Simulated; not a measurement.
# GaCuSe2: properties at the relaxed cell, part 3 of 4

Aim: for GaCuSe2, relax it again with other functionals.

DFT PBE, scalar-relativistic, plane waves, PAW. Steps at another level of theory say so in their titles or inputs.

## (4) The cell under LDA

File input.yaml:

```yaml
crystal:
  lattice:
    - [-2.8361272938, 2.8361272938, 5.6303263311]
    - [2.8361272938, -2.8361272938, 5.6303263311]
    - [2.8361272938, 2.8361272938, -5.6303263311]
  atoms:
    - { symbol: Ga, position: [0.5, 0.5, 0.0] }
    - { symbol: Ga, position: [0.25, 0.75, 0.5] }
    - { symbol: Cu, position: [0.0, 0.0, 0.0] }
    - { symbol: Cu, position: [0.75, 0.25, 0.5] }
    - { symbol: Se, position: [0.375, 0.3687910477, 0.4937910477] }
    - { symbol: Se, position: [0.6312089523, 0.125, 1.0062089523] }
    - { symbol: Se, position: [0.875, 0.8812089523, 0.5062089523] }
    - { symbol: Se, position: [0.1187910477, 0.625, -0.0062089523] }
basis:
  ecutwfc: 420
kpoints:
  mp_grid: { grid: [10, 10, 10] }
hamiltonian:
  xc: lda
scf:
  occupations: { method: gaussian, width: 0.1 }
output:
  forces: true
  stress: true
  eigenvalues: true
relax:
  adjacent_minimum: "off"
  f_tol: 0.005
  max_steps: 50
  cell: { stress_tol: 0.05 }
```

Launch:

```
> dft run input.yaml --threads 4 --pin off --max-ram 10240MiB --backend cpu --events-out ev --progress --plain --runs-dir out
```

Log:

```text
Warning: RAYON_NUM_THREADS=4 ignored (pool sized by the plan → 4); use --threads N
Engine: dft, x86_64-unknown-linux-gnu
Pseudopotentials: kind: paw
Pseudopotential: Ga, paw, valence charge 13, recommended cutoff 420 eV (normal), Ga.paw
Pseudopotential: Cu, paw, valence charge 19, recommended cutoff 420 eV (normal), Cu.paw
Pseudopotential: Se, paw, valence charge 16, recommended cutoff 420 eV (normal), Se.paw
Functional definition: SPW92
  exchange = slater_x
  correlation = pw_c
Crystal: 8 atoms, lattice volume = 181.153 Å³
Basis set: ecut = 420 eV, 3547 PW (Γ)
Bands: 77, of which v1, the nominal top of the filled ones, is band 64 counted from 1 (63 counted from 0)
Symmetry: 8 space group operations
Space group: I-42d (ITA 122), of the structure as read, at distance tolerance 5.7e-5 Å
k-points: 102 of 1000 (time reversal used)
Non-local potential: Ga, projectors of the file, l = 0: 2, l = 1: 2, l = 2: 3, l = 3: 1
Non-local potential: Cu, projectors of the file, l = 0: 3, l = 1: 2, l = 2: 3, l = 3: 1
Non-local potential: Se, projectors of the file, l = 0: 2, l = 1: 2, l = 2: 3, l = 3: 1
PAW form: soft (Blöchl's): semilocal exchange-correlation on the pseudo side does not see the compensation charge
PAW frozen core: Ga, regenerated for the run's functional, and the local potential with it (the file was generated under x = pbe(κ = 0.804, μ = 0.2195149727645171), c = pbe(β = 0.06672455060314922))
PAW frozen core: Cu, regenerated for the run's functional, and the local potential with it (the file was generated under x = pbe(κ = 0.804, μ = 0.2195149727645171), c = pbe(β = 0.06672455060314922))
PAW frozen core: Se, regenerated for the run's functional, and the local potential with it (the file was generated under x = pbe(κ = 0.804, μ = 0.2195149727645171), c = pbe(β = 0.06672455060314922))
PAW one-centre angular grid: Ga, 590 points (default); XC on 64 Gauss nodes
PAW one-centre angular grid: Cu, 590 points (default); XC on 64 Gauss nodes
PAW one-centre angular grid: Se, 590 points (default); XC on 64 Gauss nodes
Initial density: superposition of atomic densities (neutral atoms: chi_scale 0, normalization atom), corrected by the library's trained network
Initial wavefunctions: pseudopotential atomic-orbital guess
Functional: x = slater, c = lda
SCF iter   1: F=—  HF=-42061.821564 eV  |F-HF|=—  |Δ(HF+E_count)|=         —  Δρ=1.08e-2  dr2=1.14e-1  ethr=1.77e-3  ⟨swp⟩=5.4  Hψ=26872  notcnv=0  defer=101
preconditioner: auto → Resta (q_TF=auto, 2.575 Å⁻¹)  ε∞=4.8  [insulator: Δε(μ)=0.451 eV  Ē_g=11.978 eV  σ=0.100 eV  W_gap=0.75  n_scr=60 (ndim 8)  ℏωp=23.4 eV  f_vac=0.136  D(μ)=0.06/eV (n_scr^D=0)  ε∞_Penn≈4.8]
SCF iter   2: F=—  HF=-42061.827061 eV  |F-HF|=—  |Δ(HF+E_count)|=   5.50e-3  Δρ=9.67e-3  dr2=1.19e-1  ethr=8.89e-5  ⟨swp⟩=2.0  Hψ=16192  notcnv=0  defer=739
SCF iter   3: F=—  HF=-42061.799968 eV  |F-HF|=—  |Δ(HF+E_count)|=   2.71e-2  Δρ=2.98e-3  dr2=8.14e-3  ethr=8.89e-5  ⟨swp⟩=2.0  Hψ=14006  notcnv=0  defer=739
SCF iter   4: F=—  HF=-42061.798403 eV  |F-HF|=—  |Δ(HF+E_count)|=   1.56e-3  Δρ=5.88e-4  dr2=3.55e-4  ethr=6.36e-6  ⟨swp⟩=2.0  Hψ=9914  notcnv=0  defer=147
SCF iter   5: F=—  HF=-42061.798323 eV  |F-HF|=—  |Δ(HF+E_count)|=   8.04e-5  Δρ=1.56e-4  dr2=3.29e-5  ethr=2.77e-7  ⟨swp⟩=2.1  Hψ=11046  notcnv=0  defer=147
SCF iter   6: F=—  HF=-42061.798307 eV  |F-HF|=—  |Δ(HF+E_count)|=   1.56e-5  Δρ=6.10e-5  dr2=6.92e-6  ethr=2.57e-8  ⟨swp⟩=2.0  Hψ=8801  notcnv=0  defer=147
SCF iter   7: F=—  HF=-42061.798309 eV  |F-HF|=—  |Δ(HF+E_count)|=   1.46e-6  Δρ=1.94e-5  dr2=1.01e-6  ethr=5.41e-9  ⟨swp⟩=2.0  Hψ=10684  notcnv=0  defer=147
SCF iter   8: F=-42061.798309 eV  HF=-42061.798309 eV  |F-HF|=9.66e-9  |Δ(HF+E_count)|=   1.34e-7  Δρ=4.83e-6  dr2=5.48e-8  ethr=7.81e-11  ⟨swp⟩=8.8  Hψ=38098  notcnv=0
SCF 1 converged in 8 iterations: F = -42061.798309 eV  dr2 = 5.48e-8
relax step   1: F+E_penalty+E_count = -42061.79830894 eV  Δ(F+E_penalty+E_count) = +0.000e0 eV  max|allowed force component| = 8.205e-2 eV/Å  Δτ_max = 0.0000 Å  P = -5.397 GPa  Ω = 181.153 Å³  (8 SCF iters, dr2 threshold 1.00e-7 eV, accepted)
Crystal: 8 atoms, lattice volume = 169.079 Å³
Basis set: ecut = 420 eV, 3331 PW (Γ)
Initial density: handed on by an earlier stage of this run
Initial wavefunctions: those handed on with the density
iter 1 solved again at ethr=3.82e-5 eV; its pass at ethr=3.10e-3 eV (dr2=4.89e-2 eV) is discarded
SCF iter   1: F=—  HF=-42062.072726 eV  |F-HF|=—  |Δ(HF+E_count)|=         —  Δρ=6.66e-3  dr2=5.07e-2  ethr=3.82e-5  ⟨swp⟩=1.4  Hψ=32726  notcnv=0
preconditioner: auto → Kerker (q_TF=auto, 2.605 Å⁻¹)  [metal: Δε(μ)=0.069 eV  Ē_g=12.358 eV  σ=0.100 eV  W_gap=0.34  n_scr=60 (ndim 8)  ℏωp=24.2 eV  f_vac=0.099  D(μ)=0.04/eV (n_scr^D=0)]
SCF iter   2: F=—  HF=-42062.069357 eV  |F-HF|=—  |Δ(HF+E_count)|=   3.37e-3  Δρ=4.24e-3  dr2=2.04e-2  ethr=3.82e-5  ⟨swp⟩=2.0  Hψ=15601  notcnv=0
preconditioner: auto → Resta (q_TF=auto, 2.605 Å⁻¹)  ε∞=4.8  [insulator: Δε(μ)=0.159 eV  Ē_g=12.383 eV  σ=0.100 eV  W_gap=0.72  n_scr=60 (ndim 8)  ℏωp=24.2 eV  f_vac=0.101  D(μ)=0.02/eV (n_scr^D=0)  ε∞_Penn≈4.8]
SCF iter   3: F=—  HF=-42062.063383 eV  |F-HF|=—  |Δ(HF+E_count)|=   5.97e-3  Δρ=1.99e-3  dr2=5.65e-3  ethr=1.59e-5  ⟨swp⟩=2.0  Hψ=14496  notcnv=0
SCF iter   4: F=—  HF=-42062.062073 eV  |F-HF|=—  |Δ(HF+E_count)|=   1.31e-3  Δρ=5.78e-4  dr2=7.31e-4  ethr=4.42e-6  ⟨swp⟩=2.0  Hψ=9757  notcnv=0
SCF iter   5: F=—  HF=-42062.062021 eV  |F-HF|=—  |Δ(HF+E_count)|=   5.26e-5  Δρ=3.76e-4  dr2=2.29e-4  ethr=5.71e-7  ⟨swp⟩=2.0  Hψ=10730  notcnv=0
SCF iter   6: F=—  HF=-42062.061961 eV  |F-HF|=—  |Δ(HF+E_count)|=   5.95e-5  Δρ=8.08e-5  dr2=7.39e-6  ethr=1.79e-7  ⟨swp⟩=2.0  Hψ=10785  notcnv=0
SCF iter   7: F=—  HF=-42062.061969 eV  |F-HF|=—  |Δ(HF+E_count)|=   8.30e-6  Δρ=5.28e-5  dr2=3.37e-6  ethr=5.77e-9  ⟨swp⟩=2.0  Hψ=12832  notcnv=0
SCF iter   8: F=-42062.061969 eV  HF=-42062.061969 eV  |F-HF|=3.08e-8  |Δ(HF+E_count)|=   1.66e-7  Δρ=8.17e-6  dr2=8.79e-8  ethr=6.25e-10  ⟨swp⟩=6.6  Hψ=36775  notcnv=0
SCF 2 converged in 8 iterations: F = -42062.061969 eV  dr2 = 8.79e-8
relax step   2: F+E_penalty+E_count = -42062.06196923 eV  Δ(F+E_penalty+E_count) = -2.637e-1 eV  max|allowed force component| = 1.279e-1 eV/Å  Δτ_max = 0.0018 Å  P = -1.209 GPa  Ω = 169.079 Å³  energy of the carried Pulay correction = +2.948e-3 eV  (8 SCF iters, dr2 threshold 8.00e-7 eV, accepted)
Crystal: 8 atoms, lattice volume = 165.765 Å³
Basis set: ecut = 420 eV, 3227 PW (Γ)
iter 1 solved again at ethr=1.03e-5 eV; its pass at ethr=3.10e-3 eV (dr2=1.31e-2 eV) is discarded
SCF iter   1: F=—  HF=-42062.079414 eV  |F-HF|=—  |Δ(HF+E_count)|=         —  Δρ=3.42e-3  dr2=1.34e-2  ethr=1.03e-5  ⟨swp⟩=2.0  Hψ=31666  notcnv=0
preconditioner: auto → Resta (q_TF=auto, 2.613 Å⁻¹)  ε∞=4.9  [insulator: Δε(μ)=0.151 eV  Ē_g=12.449 eV  σ=0.100 eV  W_gap=0.70  n_scr=44 (ndim 8)  ℏωp=24.5 eV  f_vac=0.100  D(μ)=0.02/eV (n_scr^D=0)  ε∞_Penn≈4.9]
SCF iter   2: F=—  HF=-42062.079213 eV  |F-HF|=—  |Δ(HF+E_count)|=   2.01e-4  Δρ=2.83e-3  dr2=8.39e-3  ethr=1.03e-5  ⟨swp⟩=2.0  Hψ=14407  notcnv=0
SCF iter   3: F=—  HF=-42062.077040 eV  |F-HF|=—  |Δ(HF+E_count)|=   2.17e-3  Δρ=9.11e-4  dr2=1.00e-3  ethr=6.55e-6  ⟨swp⟩=2.0  Hψ=14178  notcnv=0
SCF iter   4: F=—  HF=-42062.076803 eV  |F-HF|=—  |Δ(HF+E_count)|=   2.37e-4  Δρ=2.18e-4  dr2=9.33e-5  ethr=7.82e-7  ⟨swp⟩=2.0  Hψ=9454  notcnv=0
SCF iter   5: F=—  HF=-42062.076794 eV  |F-HF|=—  |Δ(HF+E_count)|=   9.53e-6  Δρ=1.29e-4  dr2=2.53e-5  ethr=7.29e-8  ⟨swp⟩=2.0  Hψ=10856  notcnv=0
SCF iter   6: F=—  HF=-42062.076782 eV  |F-HF|=—  |Δ(HF+E_count)|=   1.19e-5  Δρ=2.68e-5  dr2=1.16e-6  ethr=1.98e-8  ⟨swp⟩=2.0  Hψ=11526  notcnv=0
SCF iter   7: F=-42062.076782 eV  HF=-42062.076783 eV  |F-HF|=3.90e-7  |Δ(HF+E_count)|=   8.94e-7  Δρ=2.40e-5  dr2=6.67e-7  ethr=6.25e-10  ⟨swp⟩=5.1  Hψ=32488  notcnv=0
SCF 3 converged in 7 iterations: F = -42062.076782 eV  dr2 = 6.67e-7
relax step   3: F+E_penalty+E_count = -42062.07678223 eV  Δ(F+E_penalty+E_count) = -1.481e-2 eV  max|allowed force component| = 5.088e-3 eV/Å  Δτ_max = 0.0151 Å  P = +0.246 GPa  Ω = 165.765 Å³  energy of the carried Pulay correction = +3.793e-3 eV  (7 SCF iters, dr2 threshold 8.00e-7 eV, accepted)
Crystal: 8 atoms, lattice volume = 166.299 Å³
Basis set: ecut = 420 eV, 3243 PW (Γ)
iter 1 solved again at ethr=1.18e-7 eV; its pass at ethr=3.10e-3 eV (dr2=1.51e-4 eV) is discarded
SCF iter   1: F=—  HF=-42062.077145 eV  |F-HF|=—  |Δ(HF+E_count)|=         —  Δρ=3.91e-4  dr2=1.79e-4  ethr=1.18e-7  ⟨swp⟩=2.0  Hψ=31386  notcnv=0
preconditioner: auto → Resta (q_TF=auto, 2.612 Å⁻¹)  ε∞=4.9  [insulator: Δε(μ)=0.174 eV  Ē_g=12.435 eV  σ=0.100 eV  W_gap=0.77  n_scr=44 (ndim 8)  ℏωp=24.4 eV  f_vac=0.105  D(μ)=0.02/eV (n_scr^D=0)  ε∞_Penn≈4.9]
SCF iter   2: F=—  HF=-42062.077143 eV  |F-HF|=—  |Δ(HF+E_count)|=   2.51e-6  Δρ=3.39e-4  dr2=1.23e-4  ethr=1.18e-7  ⟨swp⟩=2.0  Hψ=14382  notcnv=0
SCF iter   3: F=—  HF=-42062.077113 eV  |F-HF|=—  |Δ(HF+E_count)|=   2.99e-5  Δρ=1.04e-4  dr2=1.48e-5  ethr=9.60e-8  ⟨swp⟩=2.0  Hψ=14178  notcnv=0
SCF iter   4: F=—  HF=-42062.077109 eV  |F-HF|=—  |Δ(HF+E_count)|=   3.51e-6  Δρ=3.28e-5  dr2=2.02e-6  ethr=1.15e-8  ⟨swp⟩=2.0  Hψ=9411  notcnv=0
SCF iter   5: F=—  HF=-42062.077109 eV  |F-HF|=—  |Δ(HF+E_count)|=   6.21e-8  Δρ=1.92e-5  dr2=5.73e-7  ethr=1.58e-9  ⟨swp⟩=2.0  Hψ=9887  notcnv=0
SCF iter   6: F=-42062.077109 eV  HF=-42062.077109 eV  |F-HF|=1.34e-8  |Δ(HF+E_count)|=   1.70e-7  Δρ=4.22e-6  dr2=2.15e-8  ethr=1.81e-10  ⟨swp⟩=4.0  Hψ=25149  notcnv=0
SCF 4 converged in 6 iterations: F = -42062.077109 eV  dr2 = 2.15e-8
relax step   4: F+E_penalty+E_count = -42062.07710892 eV  Δ(F+E_penalty+E_count) = -3.267e-4 eV  max|allowed force component| = 1.797e-3 eV/Å  Δτ_max = 0.0007 Å  P = -0.004 GPa  Ω = 166.299 Å³  energy of the carried Pulay correction = +3.656e-3 eV  (6 SCF iters, dr2 threshold 2.31e-7 eV, accepted)
Initial wavefunctions: pseudopotential atomic-orbital guess (no wavefunctions were taken with the density)
iter 1 solved again at ethr=1.58e-7 eV; its pass at ethr=3.10e-3 eV (dr2=2.02e-4 eV) is discarded
SCF iter   1: F=—  HF=-42062.073338 eV  |F-HF|=—  |Δ(HF+E_count)|=         —  Δρ=1.14e-4  dr2=3.21e-6  ethr=1.58e-7  ⟨swp⟩=3.1  Hψ=48349  notcnv=0
preconditioner: auto → Resta (q_TF=auto, 2.612 Å⁻¹)  ε∞=4.9  [insulator: Δε(μ)=0.171 eV  Ē_g=12.435 eV  σ=0.100 eV  W_gap=0.76  n_scr=44 (ndim 8)  ℏωp=24.4 eV  f_vac=0.105  D(μ)=0.02/eV (n_scr^D=0)  ε∞_Penn≈4.9]
SCF iter   2: F=—  HF=-42062.073361 eV  |F-HF|=—  |Δ(HF+E_count)|=   2.33e-5  Δρ=7.87e-5  dr2=4.94e-6  ethr=2.51e-9  ⟨swp⟩=2.0  Hψ=14426  notcnv=0
SCF iter   3: F=—  HF=-42062.073362 eV  |F-HF|=—  |Δ(HF+E_count)|=   4.88e-7  Δρ=6.96e-5  dr2=3.61e-6  ethr=2.51e-9  ⟨swp⟩=2.0  Hψ=14383  notcnv=0
SCF iter   4: F=—  HF=-42062.073361 eV  |F-HF|=—  |Δ(HF+E_count)|=   8.36e-7  Δρ=1.97e-5  dr2=4.28e-7  ethr=2.51e-9  ⟨swp⟩=2.0  Hψ=14382  notcnv=0
SCF iter   5: F=—  HF=-42062.073361 eV  |F-HF|=—  |Δ(HF+E_count)|=   1.21e-7  Δρ=3.93e-6  dr2=1.62e-8  ethr=3.34e-10  ⟨swp⟩=2.2  Hψ=11511  notcnv=0
SCF iter   6: F=—  HF=-42062.073361 eV  |F-HF|=—  |Δ(HF+E_count)|=   1.92e-9  Δρ=2.42e-6  dr2=5.64e-9  ethr=1.26e-11  ⟨swp⟩=2.0  Hψ=11357  notcnv=0
SCF iter   7: F=—  HF=-42062.073361 eV  |F-HF|=—  |Δ(HF+E_count)|=   1.30e-9  Δρ=3.30e-7  dr2=8.16e-11  ethr=4.40e-12  ⟨swp⟩=2.0  Hψ=11526  notcnv=0
SCF iter   8: F=-42062.073361 eV  HF=-42062.073361 eV  |F-HF|=4.37e-11  |Δ(HF+E_count)|=  1.46e-11  Δρ=2.31e-7  dr2=7.69e-11  ethr=1.00e-12  ⟨swp⟩=5.1  Hψ=29938  notcnv=0
SCF 5 converged in 8 iterations: F = -42062.073361 eV  dr2 = 7.69e-11
relax step   5: F+E_penalty+E_count = -42062.07336066 eV  Δ(F+E_penalty+E_count) = +3.748e-3 eV  max|allowed force component| = 2.051e-3 eV/Å  Δτ_max = 0.0000 Å  P = -0.002 GPa  Ω = 166.299 Å³  stress off target by 1.41e-2 GPa  SCF on the basis re-selected at this cell (its energy is not comparable with the rows above)  (8 SCF iters)
basis re-selected at this cell: Δ(F+E_penalty+E_count) = +3.748e-3 eV, ΔP = +0.001 GPa vs the last step (what re-selecting the basis moved, of the pressure what is left beyond the Pulay correction that the steps carried, after the strain that the cell walked since its last selection, with what the two solves' SCF thresholds leave and, on support functions, any second-order correction that the steps lacked; it is no measure of the basis error at this ecutwfc). The dense FFT grid was sized anew with the basis: this SCF ran on 45×45×45 points, the steps before it on 48×48×48, so part of this shift can come from that change (see relax.cell in the input reference). This SCF's stress stands 1.41e-2 GPa from its target on what of the cell is left free (relax.cell.stress_tol is 5.00e-2 GPa) and its largest allowed force component is 2.05e-3 eV/Å (relax.f_tol is 5.00e-3 eV/Å): within both
SCF converged after 8 iterations
Free energy (F): -42062.073361 eV
Harris-Foulkes:  -42062.073361 eV  (|F-HF|=4.37e-11)
Internal energy: -42062.073271 eV  (E = F + TS)
E sigma→0 (E₀):  -42062.073316 eV
Entropy (-TS):   -0.000090 eV (-0.011 meV/atom)
Fermi energy:    9.280191 eV
--- Per-component energies (eV) ---
  E_band       = -2596.622154
  E_kinetic    = 1314.978871
  E_local      = -24667.824692  (includes V_loc(G=0)·N_el)
  E_nonlocal   = -697.632194
  E_hartree    = 11550.240361
  E_xc         = -730.620185
  E_vxc        = -742.983915  (∫ρ·V_xc dr)
  E_paw        = -14334.390487  (= ΣΔE_a)
  E_vpaw       = -903.640252  (= ΣTr[D̂ρ^β])
  E_aug_tail   = -0.002134  (compensation charges beyond the density's cutoff)
  E_ewald      = -14510.048540
  E_core_change = 13.225729  (= ΣΔE_core)
  E_smearing   = -0.000090  (= −TS)
  E_closure    = -0.000000  (closes the sum)
  Σ components = -42062.073361   (vs F -42062.073361, Δ=0.00e0)
--- Forces (eV/Å), atoms counted from 1 ---
  atom   1  Ga     0.00000000     0.00000000     0.00000000
  atom   2  Ga     0.00000000    -0.00000000     0.00000000
  atom   3  Cu     0.00000000    -0.00000000     0.00000000
  atom   4  Cu     0.00000000    -0.00000000     0.00000000
  atom   5  Se    -0.00205097     0.00000000     0.00000000
  atom   6  Se     0.00000000     0.00205097     0.00000000
  atom   7  Se     0.00205097    -0.00000000     0.00000000
  atom   8  Se     0.00000000    -0.00205097     0.00000000
  max |Σ_I F_I| component: 4.99e-17 eV/Å
--- Stress (GPa, compression-positive) ---
       -0.010637       0.000000      -0.000000
        0.000000      -0.010637      -0.000000
        0.000000      -0.000000       0.014129
  P = ⅓ Tr σ = -0.0024 GPa (-0.024 kbar)
--- Band table (eV; the first three rows and the last of 102) ---
  k-point 0: bands = ["-102.0628", "-102.0627", "-59.9185", "-59.9183", "-59.8949", "-59.8949", "-59.8948", "-59.8948", "-39.1185", "-39.1185", "-39.1185", "-39.1184", "-39.1172", "-39.1170", "-39.1167", "-39.1167", "-39.0616", "-39.0614", "-39.0614", "-39.0614", "-39.0354", "-39.0351", "-39.0348", "-39.0348", "-39.0225", "-39.0224", "-39.0224", "-39.0224", "-6.5434", "-6.5413", "-6.5413", "-6.3768", "-6.3607", "-6.3607", "-6.3156", "-6.3106", "-6.3061", "-6.2936", "-5.7461", "-4.0072", "-4.0046", "-4.0046", "1.2991", "2.5459", "3.7930", "4.2442", "4.3022", "4.7839", "4.7839", "5.3491", "5.3491", "5.6056", "5.6056", "5.6677", "6.6511", "6.6988", "6.8029", "7.1532", "7.1939", "7.1939", "7.2952", "9.0898", "9.0898", "9.1790", "9.3497", "10.8980", "11.2561", "13.0757", "13.0757", "13.4042", "13.9316", "13.9316", "14.1468", "14.4253", "15.5583", "15.5583", "15.7594"]
  k-point 1: bands = ["-102.0628", "-102.0628", "-59.9185", "-59.9183", "-59.8949", "-59.8949", "-59.8948", "-59.8948", "-39.1185", "-39.1185", "-39.1185", "-39.1184", "-39.1172", "-39.1170", "-39.1167", "-39.1167", "-39.0616", "-39.0614", "-39.0614", "-39.0614", "-39.0354", "-39.0351", "-39.0349", "-39.0348", "-39.0225", "-39.0224", "-39.0224", "-39.0224", "-6.5457", "-6.5451", "-6.5384", "-6.3773", "-6.3696", "-6.3613", "-6.3149", "-6.3100", "-6.3060", "-6.2938", "-5.6771", "-4.0531", "-4.0463", "-4.0044", "1.3496", "2.5197", "3.7321", "4.2283", "4.2589", "4.7897", "4.9829", "5.2970", "5.3422", "5.5064", "5.6153", "5.7324", "6.6920", "6.7418", "6.8318", "7.0198", "7.1325", "7.3479", "7.3626", "8.3436", "9.0068", "9.0604", "10.0906", "11.0837", "11.5842", "12.9638", "13.0462", "13.5113", "13.6582", "13.7958", "14.3187", "14.6611", "15.2146", "15.5105", "16.5167"]
  k-point 2: bands = ["-102.0628", "-102.0628", "-59.9185", "-59.9183", "-59.8949", "-59.8949", "-59.8948", "-59.8948", "-39.1185", "-39.1185", "-39.1184", "-39.1184", "-39.1171", "-39.1170", "-39.1168", "-39.1168", "-39.0616", "-39.0614", "-39.0614", "-39.0614", "-39.0354", "-39.0351", "-39.0349", "-39.0349", "-39.0225", "-39.0224", "-39.0224", "-39.0224", "-6.5555", "-6.5486", "-6.5310", "-6.3934", "-6.3747", "-6.3630", "-6.3131", "-6.3084", "-6.3059", "-6.2946", "-5.4877", "-4.1759", "-4.1492", "-4.0106", "1.4570", "2.3819", "3.5697", "4.2622", "4.3899", "4.5757", "5.2156", "5.2298", "5.4052", "5.4223", "5.6750", "5.8496", "6.7528", "6.8875", "6.9113", "6.9301", "7.0966", "7.5018", "7.5496", "7.7559", "8.5918", "8.9727", "10.6972", "11.2233", "12.3048", "12.7898", "13.1890", "13.3177", "13.5206", "14.1013", "14.3683", "14.5821", "15.6678", "16.0390", "17.3739"]
  k-point 101: bands = ["-102.0628", "-102.0628", "-59.9184", "-59.9184", "-59.8949", "-59.8949", "-59.8948", "-59.8948", "-39.1185", "-39.1185", "-39.1185", "-39.1185", "-39.1171", "-39.1171", "-39.1167", "-39.1167", "-39.0615", "-39.0615", "-39.0614", "-39.0614", "-39.0353", "-39.0353", "-39.0348", "-39.0348", "-39.0225", "-39.0225", "-39.0224", "-39.0224", "-6.5454", "-6.5454", "-6.4902", "-6.4902", "-6.3508", "-6.3508", "-6.3184", "-6.3184", "-6.2957", "-6.2957", "-4.9660", "-4.9660", "-4.0314", "-4.0314", "1.8943", "1.8943", "4.3187", "4.3187", "5.1349", "5.1349", "5.2932", "5.2932", "5.3760", "5.3760", "5.6232", "5.6232", "6.6131", "6.6131", "6.8607", "6.8607", "7.6219", "7.6219", "7.7706", "7.7706", "8.1016", "8.1016", "10.8730", "10.8730", "10.9016", "10.9016", "11.9005", "11.9005", "13.0273", "13.0273", "15.8922", "15.8922", "16.3803", "16.3803", "16.6814"]
--- Relaxed structure (4 steps of the walk, 4 accepted, 1 SCFs on fresh bases) ---
  F+E_penalty+E_count = -42062.07336066 eV   max|allowed force component| = 2.051e-3 eV/Å   (the final SCF, on the basis selected at the relaxed cell)
  cell:  # Å, volume = 166.2992 Å³
    - [-2.7546686008368635, 2.7546686008368635, 5.478876100034048]
    - [2.7546686008368635, -2.7546686008368635, 5.478876100034048]
    - [2.7546686008368635, 2.7546686008368635, -5.478876100034048]
  atoms:
    - { symbol: Ga, position: [0.49999999999999994, 0.49999999999999994, 4.061752837343089e-20] }
    - { symbol: Ga, position: [0.25, 0.7499999999999999, 0.5] }
    - { symbol: Cu, position: [3.822826199852437e-20, 2.389266374908759e-21, 4.061752837343318e-20] }
    - { symbol: Cu, position: [0.7499999999999999, 0.25, 0.5] }
    - { symbol: Se, position: [0.37500000000000006, 0.3659372432220279, 0.49093724322202786] }
    - { symbol: Se, position: [0.6340627567779722, 0.12500000000000006, 1.009062756777972] }
    - { symbol: Se, position: [0.875, 0.8840627567779721, 0.5090627567779722] }
    - { symbol: Se, position: [0.11593724322202786, 0.625, -0.009062756777972136] }
```

Run time: 4.8 min. Hardware: 4 threads of Intel Xeon at 2.50GHz (Skylake/Cascade Lake), shared host; peak memory 1.4 GiB.

Step by step:

| step | energy from step 1 (eV/cell) | largest force component (eV/Å) | pressure (GPa) | volume (Å³) |
| --- | --- | --- | --- | --- |
| 1 | 0.0000 | 0.0820 | -5.40 | 181.15 |
| 2 | -0.2637 | 0.1279 | -1.21 | 169.08 |
| 3 | -0.2785 | 0.0051 | 0.25 | 165.76 |
| 4 | -0.2788 | 0.0018 | 0.00 | 166.30 |
| 5 | -0.2751 | 0.0021 | 0.00 | 166.30 |

Step 1 is the start. Step 5 repeats the geometry before it on a plane-wave basis chosen anew for that cell, so its energy need not be comparable with the rows above.

Lengths and angles in the start's conventional setting:

|  | before | after | change |
| --- | --- | --- | --- |
| a (Å) | 5.672 | 5.509 | -2.9 % |
| b (Å) | 5.672 | 5.509 | -2.9 % |
| c (Å) | 11.261 | 10.958 | -2.7 % |
| volume (Å³/atom) | 22.64 | 20.79 | -8.2 % |
| shortest distance (Å) | 2.430 | 2.353 | -3.2 % |
| space group (0.01 Å) | I-42d | I-42d | same |

Forces and stress were held to the start's 8 operations: a distortion of lower symmetry was not tested.

[end of part 3 of 4]
